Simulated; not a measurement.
# The first electron to leave W⁴⁺

Aim: remove one electron from each of the outer sub-shells of W⁴⁺ ([Xe] 4f14 5d2) in turn, let the ion relax, and find the cheapest removal. The parent's configuration is the lowest that an earlier search found at this level.

The numbers are computed with a radial shooting solver on a logarithmic mesh, Libxc functionals (scalar-relativistic Kohn-Sham, PBE, spin-polarised, spherical densities, finite nucleus; open shells are filled with parallel spins first), except any that are marked as measured or tabulated.

5 further runs of the same task are left out: 5 set aside as unsound or not needed.

### Step 1. Starting point

| Property | Result |
| --- | --- |
| element | tungsten (Z = 74) |
| charge | +4 |
| electrons | 70 |
| configuration | [Xe] 4f14 5d2 |
| nuclear rms radius | 5.3658 fm |

The outer shells:

W⁴⁺
```
[Xe] core
4f [↑↓][↑↓][↑↓][↑↓][↑↓][↑↓][↑↓]
5d [↑ ][↑ ][  ][  ][  ]
```

In the logs a row gives level, spin channel, occupation and eigenvalue; Etot, Ekin, Encl (electron-nucleus), Eh (Hartree) and Exc are energies, all in hartree; err is the last residual, it the number of iterations.

### Step 2. The parent, W⁴⁺

The parent was computed earlier with the same settings: E = -16136.818068 hartree. Its outer levels (eV):

```csv
level,occupation,energy (eV)
5s up,1,-122.59
5s down,1,-121.46
5p up,3,-86.279
5p down,3,-84.793
4f up,7,-76.789
4f down,7,-76.536
5d up,2,-44.312
5d down,0,-42.486
```

### Step 3. Remove 5d: [Xe] 4f14 5d1

The run's settings:

```text
Z 74
configuration [Xe] 4f14 5d1
relativity scalar-relativistic
functional pbe,pbe
spin polarised
nucleus finite rms 5.3658 fm
c 137.035999084
```

The program printed:

```text
1s      1   1.0000       -2555.17653299
2s      1   1.0000        -442.86669075
2p      1   3.0000        -387.67574049
3s      1   1.0000        -103.67469502
3p      1   3.0000         -87.32262802
3d      1   5.0000         -68.49163763
4s      1   1.0000         -23.11802540
4p      1   3.0000         -17.75274033
4d      1   5.0000         -10.94511157
4f      1   7.0000          -3.39853131
5s      1   1.0000          -5.05932240
5p      1   3.0000          -3.70495332
5d      1   1.0000          -2.10709126
1s      2   1.0000       -2555.17664100
2s      2   1.0000        -442.86427047
2p      2   3.0000        -387.67382628
3s      2   1.0000        -103.67409289
3p      2   3.0000         -87.32191413
3d      2   5.0000         -68.49009908
4s      2   1.0000         -23.11598831
4p      2   3.0000         -17.75085481
4d      2   5.0000         -10.94280641
4f      2   7.0000          -3.39325328
5s      2   1.0000          -5.03567670
5p      2   3.0000          -3.67429004
5d      2   0.0000          -2.06985150
Etot -16134.953084863138
Ekin 17772.533653033814
Encl -39738.115439669346
Eh 6151.515408394185
Exc -320.8867066217924
err 8.688840905671593e-09
it 16
```

E − E(parent) = 50.749 eV.

### Step 4. Remove 4f: [Xe] 4f13 5d2

Input: that of step 3 with these lines changed.

```diff
@@ -1,3 +1,3 @@
 Z 74
-configuration [Xe] 4f14 5d1
+configuration [Xe] 4f13 5d2
 relativity scalar-relativistic
```

The program printed:

```text
1s      1   1.0000       -2555.56803170
2s      1   1.0000        -443.29076264
2p      1   3.0000        -388.09479217
3s      1   1.0000        -104.16148757
3p      1   3.0000         -87.80864034
3d      1   5.0000         -68.97056288
4s      1   1.0000         -23.57197478
4p      1   3.0000         -18.19298085
4d      1   5.0000         -11.36904523
4f      1   7.0000          -3.79042309
5s      1   1.0000          -5.26029388
5p      1   3.0000          -3.86963589
5d      1   2.0000          -2.21372100
1s      2   1.0000       -2555.56822150
2s      2   1.0000        -443.28475217
2p      2   3.0000        -388.09004059
3s      2   1.0000        -104.13733962
3p      2   3.0000         -87.78407972
3d      2   5.0000         -68.94969198
4s      2   1.0000         -23.52572305
4p      2   3.0000         -18.14833933
4d      2   5.0000         -11.32458931
4f      2   6.0000          -3.74242060
5s      2   1.0000          -5.19772622
5p      2   3.0000          -3.79872996
5d      2   0.0000          -2.13747429
Etot -16133.54494177542
Ekin 17771.44627059099
Encl -39709.618387307375
Eh 6124.877025414642
Exc -320.2498504736775
err 8.325622612695356e-09
it 16
```

E − E(parent) = 89.066 eV.

### Step 5. Remove 5p: [Kr] 4d10 4f14 5s2 5p5 5d2

The run's settings:

```text
Z 74
configuration [Kr] 4d10 4f14 5s2 5p5 5d2
relativity scalar-relativistic
functional pbe,pbe
spin polarised
nucleus finite rms 5.3658 fm
c 137.035999084
```

The program printed:

```text
1s      1   1.0000       -2555.31512591
2s      1   1.0000        -442.98421376
2p      1   3.0000        -387.79536529
3s      1   1.0000        -103.78432269
3p      1   3.0000         -87.43274147
3d      1   5.0000         -68.60175402
4s      1   1.0000         -23.23085140
4p      1   3.0000         -17.86595153
4d      1   5.0000         -11.05863994
4f      1   7.0000          -3.51145937
5s      1   1.0000          -5.16981089
5p      1   3.0000          -3.80734015
5d      1   2.0000          -2.18632092
1s      2   1.0000       -2555.31137335
2s      2   1.0000        -442.97713121
2p      2   3.0000        -387.78807241
3s      2   1.0000        -103.78084840
3p      2   3.0000         -87.42862748
3d      2   5.0000         -68.59587274
4s      2   1.0000         -23.22205543
4p      2   3.0000         -17.85718847
4d      2   5.0000         -11.04766821
4f      2   7.0000          -3.48920225
5s      2   1.0000          -5.08370029
5p      2   2.0000          -3.70669384
5d      2   0.0000          -2.08143632
Etot -16133.410970474224
Ekin 17770.82141333483
Encl -39727.692851305714
Eh 6144.230728221822
Exc -320.77026072516094
err 1.1394039168151695e-08
it 16
```

E − E(parent) = 92.712 eV.

### Step 6. Remove 5s: [Kr] 4d10 4f14 5s1 5p6 5d2

The run's settings:

```text
Z 74
configuration [Kr] 4d10 4f14 5s1 5p6 5d2
relativity scalar-relativistic
functional pbe,pbe
spin polarised
nucleus finite rms 5.3658 fm
c 137.035999084
```

The program printed:

```text
1s      1   1.0000       -2555.37721184
2s      1   1.0000        -443.04301229
2p      1   3.0000        -387.85307600
3s      1   1.0000        -103.84143573
3p      1   3.0000         -87.48963685
3d      1   5.0000         -68.65891047
4s      1   1.0000         -23.29013675
4p      1   3.0000         -17.92545988
4d      1   5.0000         -11.11800192
4f      1   7.0000          -3.56742259
5s      1   1.0000          -5.20701038
5p      1   3.0000          -3.83580969
5d      1   2.0000          -2.20110482
1s      2   1.0000       -2555.37163451
2s      2   1.0000        -443.03424367
2p      2   3.0000        -387.84535031
3s      2   1.0000        -103.83656856
3p      2   3.0000         -87.48445012
3d      2   5.0000         -68.65200398
4s      2   1.0000         -23.27924843
4p      2   3.0000         -17.91406562
4d      2   5.0000         -11.10324039
4f      2   7.0000          -3.54054242
5s      2   0.0000          -5.11703446
5p      2   3.0000          -3.73673452
5d      2   0.0000          -2.10420959
Etot -16132.032635869067
Ekin 17768.84142680705
Encl -39720.76076626844
Eh 6140.562626937584
Exc -320.67592334526086
err 1.0065049819530337e-08
it 16
```

E − E(parent) = 130.22 eV.

### Step 7. Ion rearranged (move 5d to 6s after a removal): [Xe] 4f14 6s1

The run's settings:

```text
Z 74
configuration [Xe] 4f14 6s1
relativity scalar-relativistic
functional pbe,pbe
spin polarised
nucleus finite rms 5.3658 fm
c 137.035999084
```

The program printed:

```text
1s      1   1.0000       -2555.33406927
2s      1   1.0000        -443.02975971
2p      1   3.0000        -387.83904425
3s      1   1.0000        -103.83321030
3p      1   3.0000         -87.48110812
3d      1   5.0000         -68.65084575
4s      1   1.0000         -23.27396017
4p      1   3.0000         -17.90895344
4d      1   5.0000         -11.10162311
4f      1   7.0000          -3.55223418
5s      1   1.0000          -5.19465109
5p      1   3.0000          -3.82699044
6s      1   1.0000          -1.88032609
1s      2   1.0000       -2555.33295520
2s      2   1.0000        -443.02905100
2p      2   3.0000        -387.83836136
3s      2   1.0000        -103.83254603
3p      2   3.0000         -87.48043662
3d      2   5.0000         -68.65017492
4s      2   1.0000         -23.27279922
4p      2   3.0000         -17.90764211
4d      2   5.0000         -11.09995755
4f      2   7.0000          -3.54958584
5s      2   1.0000          -5.18754141
5p      2   3.0000          -3.81597475
6s      2   0.0000          -1.83039381
Etot -16134.639628700268
Ekin 17772.443447029502
Encl -39727.22551833176
Eh 6140.788405824775
Exc -320.64596322278265
err 4.43936870209271e-09
it 16
```

E − E(parent) = 59.278 eV.

### Step 8. Ion rearranged (move 5d to 6p after a removal): [Xe] 4f14 6p1

Input: that of step 7 with these lines changed.

```diff
@@ -1,3 +1,3 @@
 Z 74
-configuration [Xe] 4f14 6s1
+configuration [Xe] 4f14 6p1
 relativity scalar-relativistic
```

The program printed:

```text
1s      1   1.0000       -2555.38390829
2s      1   1.0000        -443.07941596
2p      1   3.0000        -387.88869833
3s      1   1.0000        -103.88286602
3p      1   3.0000         -87.53078208
3d      1   5.0000         -68.70058457
4s      1   1.0000         -23.32371904
4p      1   3.0000         -17.95863978
4d      1   5.0000         -11.15117291
4f      1   7.0000          -3.60133990
5s      1   1.0000          -5.24170839
5p      1   3.0000          -3.87079829
6p      1   1.0000          -1.53711575
1s      2   1.0000       -2555.38308654
2s      2   1.0000        -443.07899543
2p      2   3.0000        -387.88801632
3s      2   1.0000        -103.88239792
3p      2   3.0000         -87.53022912
3d      2   5.0000         -68.70002486
4s      2   1.0000         -23.32279617
4p      2   3.0000         -17.95764858
4d      2   5.0000         -11.14994574
4f      2   7.0000          -3.59929358
5s      2   1.0000          -5.23585175
5p      2   3.0000          -3.86304590
6p      2   0.0000          -1.48045677
Etot -16134.269445681733
Ekin 17771.953708038618
Encl -39723.02420828421
Eh 6137.394714046994
Exc -320.5936594831369
err 1.2091860855670273e-08
it 16
```

E − E(parent) = 69.352 eV.

### Step 9. What came out

```csv
case,final configuration,Δ-SCF (eV),−ε of the level emptied (eV)
remove 5d,[Xe] 4f14 5d1,50.749,44.312
ion rearranged (move 5d to 6s after a removal),[Xe] 4f14 6s1,59.278,-
ion rearranged (move 5d to 6p after a removal),[Xe] 4f14 6p1,69.352,-
remove 4f,[Xe] 4f13 5d2,89.066,76.536
remove 5p,[Kr] 4d10 4f14 5s2 5p5 5d2,92.712,84.793
remove 5s,[Kr] 4d10 4f14 5s1 5p6 5d2,130.22,121.46
```

In words: Removal from 5d costs least (50.749 eV), ahead of 4f (89.066 eV). 5d is also the highest occupied level of the parent. NIST lists 51.6 eV (semi-empirical), between the same two configurations. Open shells are spherical and high-spin; term and fine-structure splittings are not resolved. Spin-orbit splitting is averaged out at the scalar-relativistic level.

Timing: 7 timed runs behind this took 0.21 to 0.23 s of wall time each (median 0.23 s), on one thread (processor not recorded).
